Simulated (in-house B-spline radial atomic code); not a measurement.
**Po⁵⁺: binding energies from hole states**

How tightly is each shell of Po⁵⁺ bound, and how much do the other electrons relax when one leaves?

Program: in-house B-spline radial atomic code version 1. Level of theory: Dirac-Hartree-Fock, average of configuration, Fermi nucleus, basis-set limit. These are calculated values, not measurements, unless marked.

## 1. Starting point

```
element       : polonium (Z = 84)
charge        : +5
electrons     : 79
configuration : [Xe] 4f14 5d10 6s1
Hamiltonian   : Dirac-Coulomb
nucleus       : Fermi, rms radius 5.563 fm
```

The outer shells:

[Xe] 4f14 5d10 6s1
```
[Xe] core
4f [↑↓][↑↓][↑↓][↑↓][↑↓][↑↓][↑↓]
5d [↑↓][↑↓][↑↓][↑↓][↑↓]
6s [↑ ]
```

The boxes draw the filling by Hund's rule, which heavy ions in jj coupling don't follow; these runs average over all states of the configuration.

Settings of the run:

```ini
Z = 84
electrons = 79.0
configuration = [Xe] 4f14 5d10 6s1
hamiltonian = dirac
method = hf
spin_polarised = False
nucleus = fermi
rms_radius = 5.5628
mass_number = 209
atomic_mass = 208.982430361
speed_of_light = 137.035999084
```

The reference is known from an earlier run: -22225.696664 hartree in all. Up to eight levels, counted from the top:

```
orbital  occupation  energy (eV)  <r> (bohr)
  4f5/2           6      -259.24      0.4245
  4f7/2           8      -253.07      0.4303
  5s1/2           2      -251.43      0.8187
  5p1/2           2      -201.14      0.8672
  5p3/2           4      -173.17      0.9470
  5d3/2           4      -98.648       1.119
  5d5/2           6      -94.919       1.154
  6s1/2           1      -69.417       1.866
```

## 2. The 5s hole

Settings: those of step 1 with these lines changed.

```diff
@@ -1,4 +1,4 @@
 Z = 84
-electrons = 79.0
-configuration = [Xe] 4f14 5d10 6s1
+electrons = 78.0
+configuration = 1s2 2s2 2p6 3s2 3p6 3d10 4s2 4p6 4d10 4f14 5s1 5p6 5d10 6s1
 hamiltonian = dirac
```

The program writes no log. Results of the run, from its result record (rounded, main fields):

```text
{
  "status": "converged",
  "scf [iteration, energy, orbital gradient]": [
    [1, -22207.9368716, 1.16],
    [2, -22215.172003, 0.421],
    [3, -22216.4893213, 0.0833],
    [4, -22216.5625087, 0.0562],
    [5, -22216.5768552, 0.029],
    [6, -22216.5782562, 0.00861],
    [7, -22216.5785043, 0.0042],
    [8, -22216.5785979, 0.000796],
    [9, -22216.5785993, 0.000232],
    [10, -22216.5785993, 5.41e-05],
    [11, -22216.5785994, 7.58e-06],
    [12, -22216.5785994, 1.19e-06],
    [13, -22216.5785994, 3.82e-07]
  ],
  "energy [hartree]": {"total": -22216.5785994, "kinetic": 26056.0155279, "nuclear": -56168.1971352, "coulomb": 8289.34078691, "exact_exchange": -393.737778949},
  "breit [hartree]": {"gaunt": 30.18322, "retardation": -3.198849, "frequency_dependence": -0.6365756},
  "qed [hartree]": {"self_energy": 23.10788, "uehling": -5.061362, "wichmann_kroll": 0.2406703},
  "total_with_corrections [hartree]": -22171.9091006,
  "orbitals [hartree, bohr; first row names the columns]": [
    ["name", "occ", "eps", "<r>"],
    ["1s1/2", 2.0, -3447.8379, 0.015539],
    ["2s1/2", 2.0, -630.3809, 0.064645],
    ["2p1/2", 2.0, -604.97404, 0.052984],
    ["2p3/2", 4.0, -514.56626, 0.062114],
    ["3s1/2", 2.0, -157.96443, 0.16788],
    ["3p1/2", 2.0, -146.53957, 0.15869],
    ["3p3/2", 4.0, -125.97905, 0.17521],
    ["3d3/2", 4.0, -107.5178, 0.15222],
    ["3d5/2", 6.0, -103.21408, 0.15722],
    ["4s1/2", 2.0, -40.483534, 0.37007],
    ["4p1/2", 2.0, -35.475579, 0.37045],
    ["4p3/2", 4.0, -30.303347, 0.40342],
    ["4d3/2", 4.0, -22.139594, 0.40624],
    ["4d5/2", 6.0, -21.163616, 0.41692],
    ["4f5/2", 6.0, -10.472737, 0.42328],
    ["4f7/2", 8.0, -10.245529, 0.429],
    ["5s1/2", 1.0, -9.7012132, 0.78318],
    ["5p1/2", 2.0, -8.136653, 0.86004],
    ["5p3/2", 4.0, -7.0899281, 0.93776],
    ["5d3/2", 4.0, -4.3569862, 1.0901],
    ["5d5/2", 6.0, -4.2112582, 1.1219],
    ["6s1/2", 1.0, -3.5428374, 1.8103]
  ],
  "sum_r [bohr^k]": {"-1": 668.74, "1": 35.77062, "2": 30.76185},
  "energy_minus_base [hartree]": 9.11806487,
  "energy_minus_base_with_corrections [hartree]": 9.09383632
}
```

Run time: 1.5 s. Hardware: 1 thread, shared host.

energy_minus_base is the energy less that of the reference run.

## 3. The 5p1/2 hole

In configurations, a minus sign after the shell means j = l − 1/2 and a plus sign j = l + 1/2; the count of electrons follows.

Settings: those of step 2 with these lines changed.

```diff
@@ -2,3 +2,3 @@
 electrons = 78.0
-configuration = 1s2 2s2 2p6 3s2 3p6 3d10 4s2 4p6 4d10 4f14 5s1 5p6 5d10 6s1
+configuration = 1s2 2s2 2p6 3s2 3p6 3d10 4s2 4p6 4d10 4f14 5s2 5p-1 5p+4 5d10 6s1
 hamiltonian = dirac
```

Result record:

```text
{
  "status": "converged",
  "scf [iteration, energy, orbital gradient]": [
    [1, -22209.9628909, 1.17],
    [2, -22217.2429932, 0.289],
    [3, -22218.3211159, 0.0887],
    [4, -22218.3915997, 0.0312],
    [5, -22218.4015952, 0.00713],
    [6, -22218.4022169, 0.00178],
    [7, -22218.4022574, 8.27e-05],
    [8, -22218.4022576, 2.08e-05],
    [9, -22218.4022576, 1.25e-06],
    [10, -22218.4022576, 1.62e-07]
  ],
  "energy [hartree]": {"total": -22218.4022576, "kinetic": 26058.5452386, "nuclear": -56174.5329847, "coulomb": 8291.57979031, "exact_exchange": -393.994301785},
  "breit [hartree]": {"gaunt": 30.17473, "retardation": -3.197823, "frequency_dependence": -0.6367406},
  "qed [hartree]": {"self_energy": 23.12449, "uehling": -5.064861, "wichmann_kroll": 0.2408242},
  "total_with_corrections [hartree]": -22173.7270942,
  "orbitals [hartree, bohr; first row names the columns]": [
    ["name", "occ", "eps", "<r>"],
    ["1s1/2", 2.0, -3447.8205, 0.015539],
    ["2s1/2", 2.0, -630.35974, 0.064644],
    ["2p1/2", 2.0, -604.93374, 0.052985],
    ["2p3/2", 4.0, -514.53895, 0.062114],
    ["3s1/2", 2.0, -157.94282, 0.16786],
    ["3p1/2", 2.0, -146.49322, 0.15871],
    ["3p3/2", 4.0, -125.94803, 0.17521],
    ["3d3/2", 4.0, -107.48033, 0.15222],
    ["3d5/2", 6.0, -103.18087, 0.15722],
    ["4s1/2", 2.0, -40.472748, 0.36965],
    ["4p1/2", 2.0, -35.418397, 0.37094],
    ["4p3/2", 4.0, -30.27709, 0.40355],
    ["4d3/2", 4.0, -22.098181, 0.40619],
    ["4d5/2", 6.0, -21.134548, 0.41709],
    ["4f5/2", 6.0, -10.434687, 0.42324],
    ["4f7/2", 8.0, -10.215026, 0.42934],
    ["5s1/2", 2.0, -9.9850866, 0.81341],
    ["5p1/2", 1.0, -8.2429764, 0.85833],
    ["5p3/2", 4.0, -7.1370186, 0.93609],
    ["5d3/2", 4.0, -4.2941695, 1.0972],
    ["5d5/2", 6.0, -4.2185665, 1.1212],
    ["6s1/2", 1.0, -3.0939778, 1.7866]
  ],
  "sum_r [bohr^k]": {"-1": 668.8154, "1": 35.74972, "2": 30.73928},
  "energy_minus_base [hartree]": 7.29440663,
  "energy_minus_base_with_corrections [hartree]": 7.27584266
}
```

Wall time 1.2 s (1 thread, shared host).

Radial density 4πr²n(r) and radial functions P(r) = rR(r):

```
r (bohr)      4πr²n    5p3/2    6s1/2
 0.00167      28.82   0.0049   0.0651
 0.00258      49.23   0.0109   0.0833
 0.00397      77.07   0.0232   0.1004
 0.00613      106.9   0.0484   0.1089
 0.00945      124.1   0.0953   0.0953
  0.0146      117.8   0.1731   0.0423
  0.0225      110.6   0.2722  -0.0544
  0.0346      139.9   0.3309  -0.1516
  0.0534      156.3   0.2121  -0.1353
  0.0823      126.3  -0.1655   0.0734
   0.127      149.9  -0.4632   0.2365
   0.196      103.7  -0.0268  -0.0494
   0.302      98.73   0.6634  -0.3335
   0.465      70.64   0.0856   0.1732
   0.717      28.83  -1.0958   0.4736
    1.11      17.84  -1.0019  -0.3683
    1.71      3.891  -0.2905  -0.9089
    2.63     0.2899  -0.0242  -0.4470
    4.06   0.002862  -0.0004  -0.0520
    6.25  7.104e-07   0.0000  -0.0008
```

Clear maxima of the radial density (full grid of the record): 0.0095, 0.043, 0.13, 0.38 bohr.

X-ray form factor of the spherical density:

| sinθ/λ (1/Å) | f (electrons) |
| --- | --- |
| 0 | 78.000 |
| 0.1 | 75.825 |
| 0.2 | 70.235 |
| 0.3 | 63.192 |
| 0.4 | 56.298 |
| 0.6 | 45.270 |
| 0.8 | 37.467 |
| 1 | 31.402 |
| 1.4 | 22.431 |
| 1.8 | 17.261 |
| 2.5 | 13.067 |
| 4 | 7.315 |
| 6 | 4.569 |

## 4. The 5p3/2 hole

Settings of the run:

```ini
Z = 84
electrons = 78.0
configuration = 1s2 2s2 2p6 3s2 3p6 3d10 4s2 4p6 4d10 4f14 5s2 5p-2 5p+3 5d10 6s1
hamiltonian = dirac
method = hf
spin_polarised = False
nucleus = fermi
rms_radius = 5.5628
mass_number = 209
atomic_mass = 208.982430361
speed_of_light = 137.035999084
```

Result record:

```text
{
  "status": "converged",
  "scf [iteration, energy, orbital gradient]": [
    [1, -22211.3004206, 1.16],
    [2, -22218.3254811, 0.28],
    [3, -22219.3343524, 0.0859],
    [4, -22219.401089, 0.0303],
    [5, -22219.4107308, 0.00687],
    [6, -22219.4113153, 0.00161],
    [7, -22219.4113517, 8.62e-05],
    [8, -22219.411352, 2.56e-05],
    [9, -22219.411352, 1.35e-06],
    [10, -22219.411352, 5.73e-08]
  ],
  "energy [hartree]": {"total": -22219.411352, "kinetic": 26062.2825407, "nuclear": -56182.8438136, "coulomb": 8295.23575072, "exact_exchange": -394.085829766},
  "breit [hartree]": {"gaunt": 30.18493, "retardation": -3.197888, "frequency_dependence": -0.6349632},
  "qed [hartree]": {"self_energy": 23.12414, "uehling": -5.065319, "wichmann_kroll": 0.2408492},
  "total_with_corrections [hartree]": -22174.7250723,
  "orbitals [hartree, bohr; first row names the columns]": [
    ["name", "occ", "eps", "<r>"],
    ["1s1/2", 2.0, -3447.7371, 0.015539],
    ["2s1/2", 2.0, -630.29868, 0.064644],
    ["2p1/2", 2.0, -604.88501, 0.052984],
    ["2p3/2", 4.0, -514.47206, 0.062115],
    ["3s1/2", 2.0, -157.88685, 0.16787],
    ["3p1/2", 2.0, -146.4532, 0.15869],
    ["3p3/2", 4.0, -125.88596, 0.17522],
    ["3d3/2", 4.0, -107.42869, 0.15222],
    ["3d5/2", 6.0, -103.12302, 0.15722],
    ["4s1/2", 2.0, -40.417691, 0.36972],
    ["4p1/2", 2.0, -35.394773, 0.37052],
    ["4p3/2", 4.0, -30.211702, 0.40409],
    ["4d3/2", 4.0, -22.057307, 0.40647],
    ["4d5/2", 6.0, -21.077399, 0.41714],
    ["4f5/2", 6.0, -10.390752, 0.4238],
    ["4f7/2", 8.0, -10.161082, 0.42942],
    ["5s1/2", 2.0, -9.9654838, 0.81335],
    ["5p1/2", 2.0, -8.1633515, 0.86008],
    ["5p3/2", 3.0, -7.1302911, 0.93658],
    ["5d3/2", 4.0, -4.340205, 1.0927],
    ["5d5/2", 6.0, -4.1596119, 1.1283],
    ["6s1/2", 1.0, -3.0893166, 1.7896]
  ],
  "sum_r [bohr^k]": {"-1": 668.9144, "1": 35.71137, "2": 30.67919},
  "energy_minus_base [hartree]": 6.28531226,
  "energy_minus_base_with_corrections [hartree]": 6.27786463
}
```

Run time: 1.3 s. Hardware: 1 thread, shared host.

## 5. The 5d3/2 hole

Settings of the run:

```ini
Z = 84
electrons = 78.0
configuration = 1s2 2s2 2p6 3s2 3p6 3d10 4s2 4p6 4d10 4f14 5s2 5p6 5d-3 5d+6 6s1
hamiltonian = dirac
method = hf
spin_polarised = False
nucleus = fermi
rms_radius = 5.5628
mass_number = 209
atomic_mass = 208.982430361
speed_of_light = 137.035999084
```

Result record:

```text
{
  "status": "converged",
  "scf [iteration, energy, orbital gradient]": [
    [1, -22214.716642, 1.16],
    [2, -22221.2115149, 0.259],
    [3, -22222.0609441, 0.081],
    [4, -22222.1189271, 0.0291],
    [5, -22222.127543, 0.00621],
    [6, -22222.1280476, 0.00145],
    [7, -22222.1280786, 9.3e-05],
    [8, -22222.1280789, 2.83e-05],
    [9, -22222.1280789, 1.32e-06],
    [10, -22222.1280789, 1.32e-07]
  ],
  "energy [hartree]": {"total": -22222.1280789, "kinetic": 26065.1496309, "nuclear": -56194.645384, "coulomb": 8302.00547296, "exact_exchange": -394.637798796},
  "breit [hartree]": {"gaunt": 30.19279, "retardation": -3.199728, "frequency_dependence": -0.6363141},
  "qed [hartree]": {"self_energy": 23.12606, "uehling": -5.065258, "wichmann_kroll": 0.2408475},
  "total_with_corrections [hartree]": -22177.4351589,
  "orbitals [hartree, bohr; first row names the columns]": [
    ["name", "occ", "eps", "<r>"],
    ["1s1/2", 2.0, -3447.6056, 0.015539],
    ["2s1/2", 2.0, -630.19587, 0.064645],
    ["2p1/2", 2.0, -604.77091, 0.052985],
    ["2p3/2", 4.0, -514.37368, 0.062115],
    ["3s1/2", 2.0, -157.79267, 0.16787],
    ["3p1/2", 2.0, -146.35467, 0.15869],
    ["3p3/2", 4.0, -125.79603, 0.17521],
    ["3d3/2", 4.0, -107.32552, 0.15223],
    ["3d5/2", 6.0, -103.02933, 0.15722],
    ["4s1/2", 2.0, -40.330185, 0.3697],
    ["4p1/2", 2.0, -35.29443, 0.3706],
    ["4p3/2", 4.0, -30.132522, 0.4037],
    ["4d3/2", 4.0, -21.950107, 0.40704],
    ["4d5/2", 6.0, -20.990119, 0.41732],
    ["4f5/2", 6.0, -10.292897, 0.42387],
    ["4f7/2", 8.0, -10.072408, 0.42996],
    ["5s1/2", 2.0, -9.9645804, 0.81492],
    ["5p1/2", 2.0, -8.0567835, 0.86077],
    ["5p3/2", 4.0, -7.0736649, 0.93923],
    ["5d3/2", 3.0, -4.2997599, 1.097],
    ["5d5/2", 6.0, -4.1655679, 1.1291],
    ["6s1/2", 1.0, -3.0769497, 1.7951]
  ],
  "sum_r [bohr^k]": {"-1": 669.0549, "1": 35.60058, "2": 30.41474},
  "energy_minus_base [hartree]": 3.5685853,
  "energy_minus_base_with_corrections [hartree]": 3.56777801
}
```

It took 1.3 s on 1 thread, shared host.

## 6. The 5d5/2 hole

Settings of the run:

```ini
Z = 84
electrons = 78.0
configuration = 1s2 2s2 2p6 3s2 3p6 3d10 4s2 4p6 4d10 4f14 5s2 5p6 5d-4 5d+5 6s1
hamiltonian = dirac
method = hf
spin_polarised = False
nucleus = fermi
rms_radius = 5.5628
mass_number = 209
atomic_mass = 208.982430361
speed_of_light = 137.035999084
```

Result record:

```text
{
  "status": "converged",
  "scf [iteration, energy, orbital gradient]": [
    [1, -22214.8991275, 1.16],
    [2, -22221.3489578, 0.258],
    [3, -22222.1933984, 0.0807],
    [4, -22222.2508025, 0.029],
    [5, -22222.2593033, 0.00619],
    [6, -22222.2597993, 0.00141],
    [7, -22222.2598294, 9.37e-05],
    [8, -22222.2598296, 2.27e-05],
    [9, -22222.2598296, 1.48e-06],
    [10, -22222.2598296, 2.07e-07]
  ],
  "energy [hartree]": {"total": -22222.2598296, "kinetic": 26065.5338704, "nuclear": -56196.1859664, "coulomb": 8303.05779416, "exact_exchange": -394.665527777},
  "breit [hartree]": {"gaunt": 30.19497, "retardation": -3.19972, "frequency_dependence": -0.636216},
  "qed [hartree]": {"self_energy": 23.12565, "uehling": -5.065242, "wichmann_kroll": 0.2408468},
  "total_with_corrections [hartree]": -22177.5650093,
  "orbitals [hartree, bohr; first row names the columns]": [
    ["name", "occ", "eps", "<r>"],
    ["1s1/2", 2.0, -3447.5868, 0.015539],
    ["2s1/2", 2.0, -630.17863, 0.064645],
    ["2p1/2", 2.0, -604.75953, 0.052985],
    ["2p3/2", 4.0, -514.35249, 0.062115],
    ["3s1/2", 2.0, -157.77771, 0.16787],
    ["3p1/2", 2.0, -146.34131, 0.15869],
    ["3p3/2", 4.0, -125.7801, 0.17521],
    ["3d3/2", 4.0, -107.3179, 0.15222],
    ["3d5/2", 6.0, -103.00956, 0.15723],
    ["4s1/2", 2.0, -40.315586, 0.3697],
    ["4p1/2", 2.0, -35.287593, 0.37055],
    ["4p3/2", 4.0, -30.115235, 0.40372],
    ["4d3/2", 4.0, -21.950488, 0.40659],
    ["4d5/2", 6.0, -20.966452, 0.41776],
    ["4f5/2", 6.0, -10.284775, 0.42419],
    ["4f7/2", 8.0, -10.054251, 0.42979],
    ["5s1/2", 2.0, -9.9552119, 0.81511],
    ["5p1/2", 2.0, -8.1137592, 0.86231],
    ["5p3/2", 4.0, -7.0309311, 0.93918],
    ["5d3/2", 4.0, -4.3017567, 1.0979],
    ["5d5/2", 5.0, -4.1533729, 1.1299],
    ["6s1/2", 1.0, -3.0741486, 1.7964]
  ],
  "sum_r [bohr^k]": {"-1": 669.0732, "1": 35.582, "2": 30.36827},
  "energy_minus_base [hartree]": 3.43683462,
  "energy_minus_base_with_corrections [hartree]": 3.43792762
}
```

Run time: 1.3 s. Hardware: 1 thread, shared host.

## 7. The 6s hole

Settings: those of step 6 with these lines changed.

```diff
@@ -2,3 +2,3 @@
 electrons = 78.0
-configuration = 1s2 2s2 2p6 3s2 3p6 3d10 4s2 4p6 4d10 4f14 5s2 5p6 5d-4 5d+5 6s1
+configuration = 1s2 2s2 2p6 3s2 3p6 3d10 4s2 4p6 4d10 4f14 5s2 5p6 5d10
 hamiltonian = dirac
```

Result record:

```text
{
  "status": "converged",
  "scf [iteration, energy, orbital gradient]": [
    [1, -22215.8317201, 1.16],
    [2, -22222.2780184, 0.236],
    [3, -22223.0918866, 0.0796],
    [4, -22223.1457509, 0.0308],
    [5, -22223.1538149, 0.00532],
    [6, -22223.1542514, 0.00145],
    [7, -22223.1542829, 9.64e-05],
    [8, -22223.154283, 2.63e-05],
    [9, -22223.154283, 1.79e-06],
    [10, -22223.154283, 6.41e-08]
  ],
  "energy [hartree]": {"total": -22223.154283, "kinetic": 26065.3714889, "nuclear": -56212.7435265, "coulomb": 8319.9934159, "exact_exchange": -395.775661326},
  "breit [hartree]": {"gaunt": 30.19261, "retardation": -3.19969, "frequency_dependence": -0.6362618},
  "qed [hartree]": {"self_energy": 23.12138, "uehling": -5.064306, "wichmann_kroll": 0.2408039},
  "total_with_corrections [hartree]": -22178.4652196,
  "orbitals [hartree, bohr; first row names the columns]": [
    ["name", "occ", "eps", "<r>"],
    ["1s1/2", 2.0, -3447.3687, 0.015539],
    ["2s1/2", 2.0, -629.94811, 0.064645],
    ["2p1/2", 2.0, -604.52962, 0.052985],
    ["2p3/2", 4.0, -514.12576, 0.062115],
    ["3s1/2", 2.0, -157.55131, 0.16787],
    ["3p1/2", 2.0, -146.11621, 0.1587],
    ["3p3/2", 4.0, -125.55693, 0.17522],
    ["3d3/2", 4.0, -107.09146, 0.15223],
    ["3d5/2", 6.0, -102.78813, 0.15723],
    ["4s1/2", 2.0, -40.094414, 0.36976],
    ["4p1/2", 2.0, -35.067998, 0.37058],
    ["4p3/2", 4.0, -29.899948, 0.40373],
    ["4d3/2", 4.0, -21.731904, 0.40665],
    ["4d5/2", 6.0, -20.757447, 0.41741],
    ["4f5/2", 6.0, -10.068321, 0.42442],
    ["4f7/2", 8.0, -9.8418222, 0.43023],
    ["5s1/2", 2.0, -9.7639872, 0.81867],
    ["5p1/2", 2.0, -7.9231116, 0.86574],
    ["5p3/2", 4.0, -6.8919803, 0.94387],
    ["5d3/2", 4.0, -4.1435449, 1.1098],
    ["5d5/2", 6.0, -4.0042648, 1.1431]
  ],
  "sum_r [bohr^k]": {"-1": 669.2703, "1": 35.07818, "2": 28.64517},
  "energy_minus_base [hartree]": 2.54238119,
  "energy_minus_base_with_corrections [hartree]": 2.53771726
}
```

It took 1.2 s on 1 thread, shared host.

## 8. What the holes cost

| hole | ΔSCF (eV) | with Breit, QED, recoil (eV) | −ε of the parent (eV) | −ε less ΔSCF (eV) |
| --- | --- | --- | --- | --- |
| 5s | 248.12 | 247.46 | 251.43 | 3.31 |
| 5p1/2 | 198.49 | 197.99 | 201.14 | 2.65 |
| 5p3/2 | 171.03 | 170.83 | 173.17 | 2.14 |
| 5d3/2 | 97.106 | 97.084 | 98.648 | 1.54 |
| 5d5/2 | 93.521 | 93.551 | 94.919 | 1.40 |
| 6s | 69.182 | 69.055 | 69.417 | 0.24 |

Koopmans' values overshoot, as they freeze the orbitals; relaxation lowers the cost by 3.3 eV for 5s and 0.24 eV for 6s. Two partly filled shells share a symmetry and can mix in the average, which may lower the energy, in these hole states: 5s. Values are for the free ion, measured from the vacuum level.
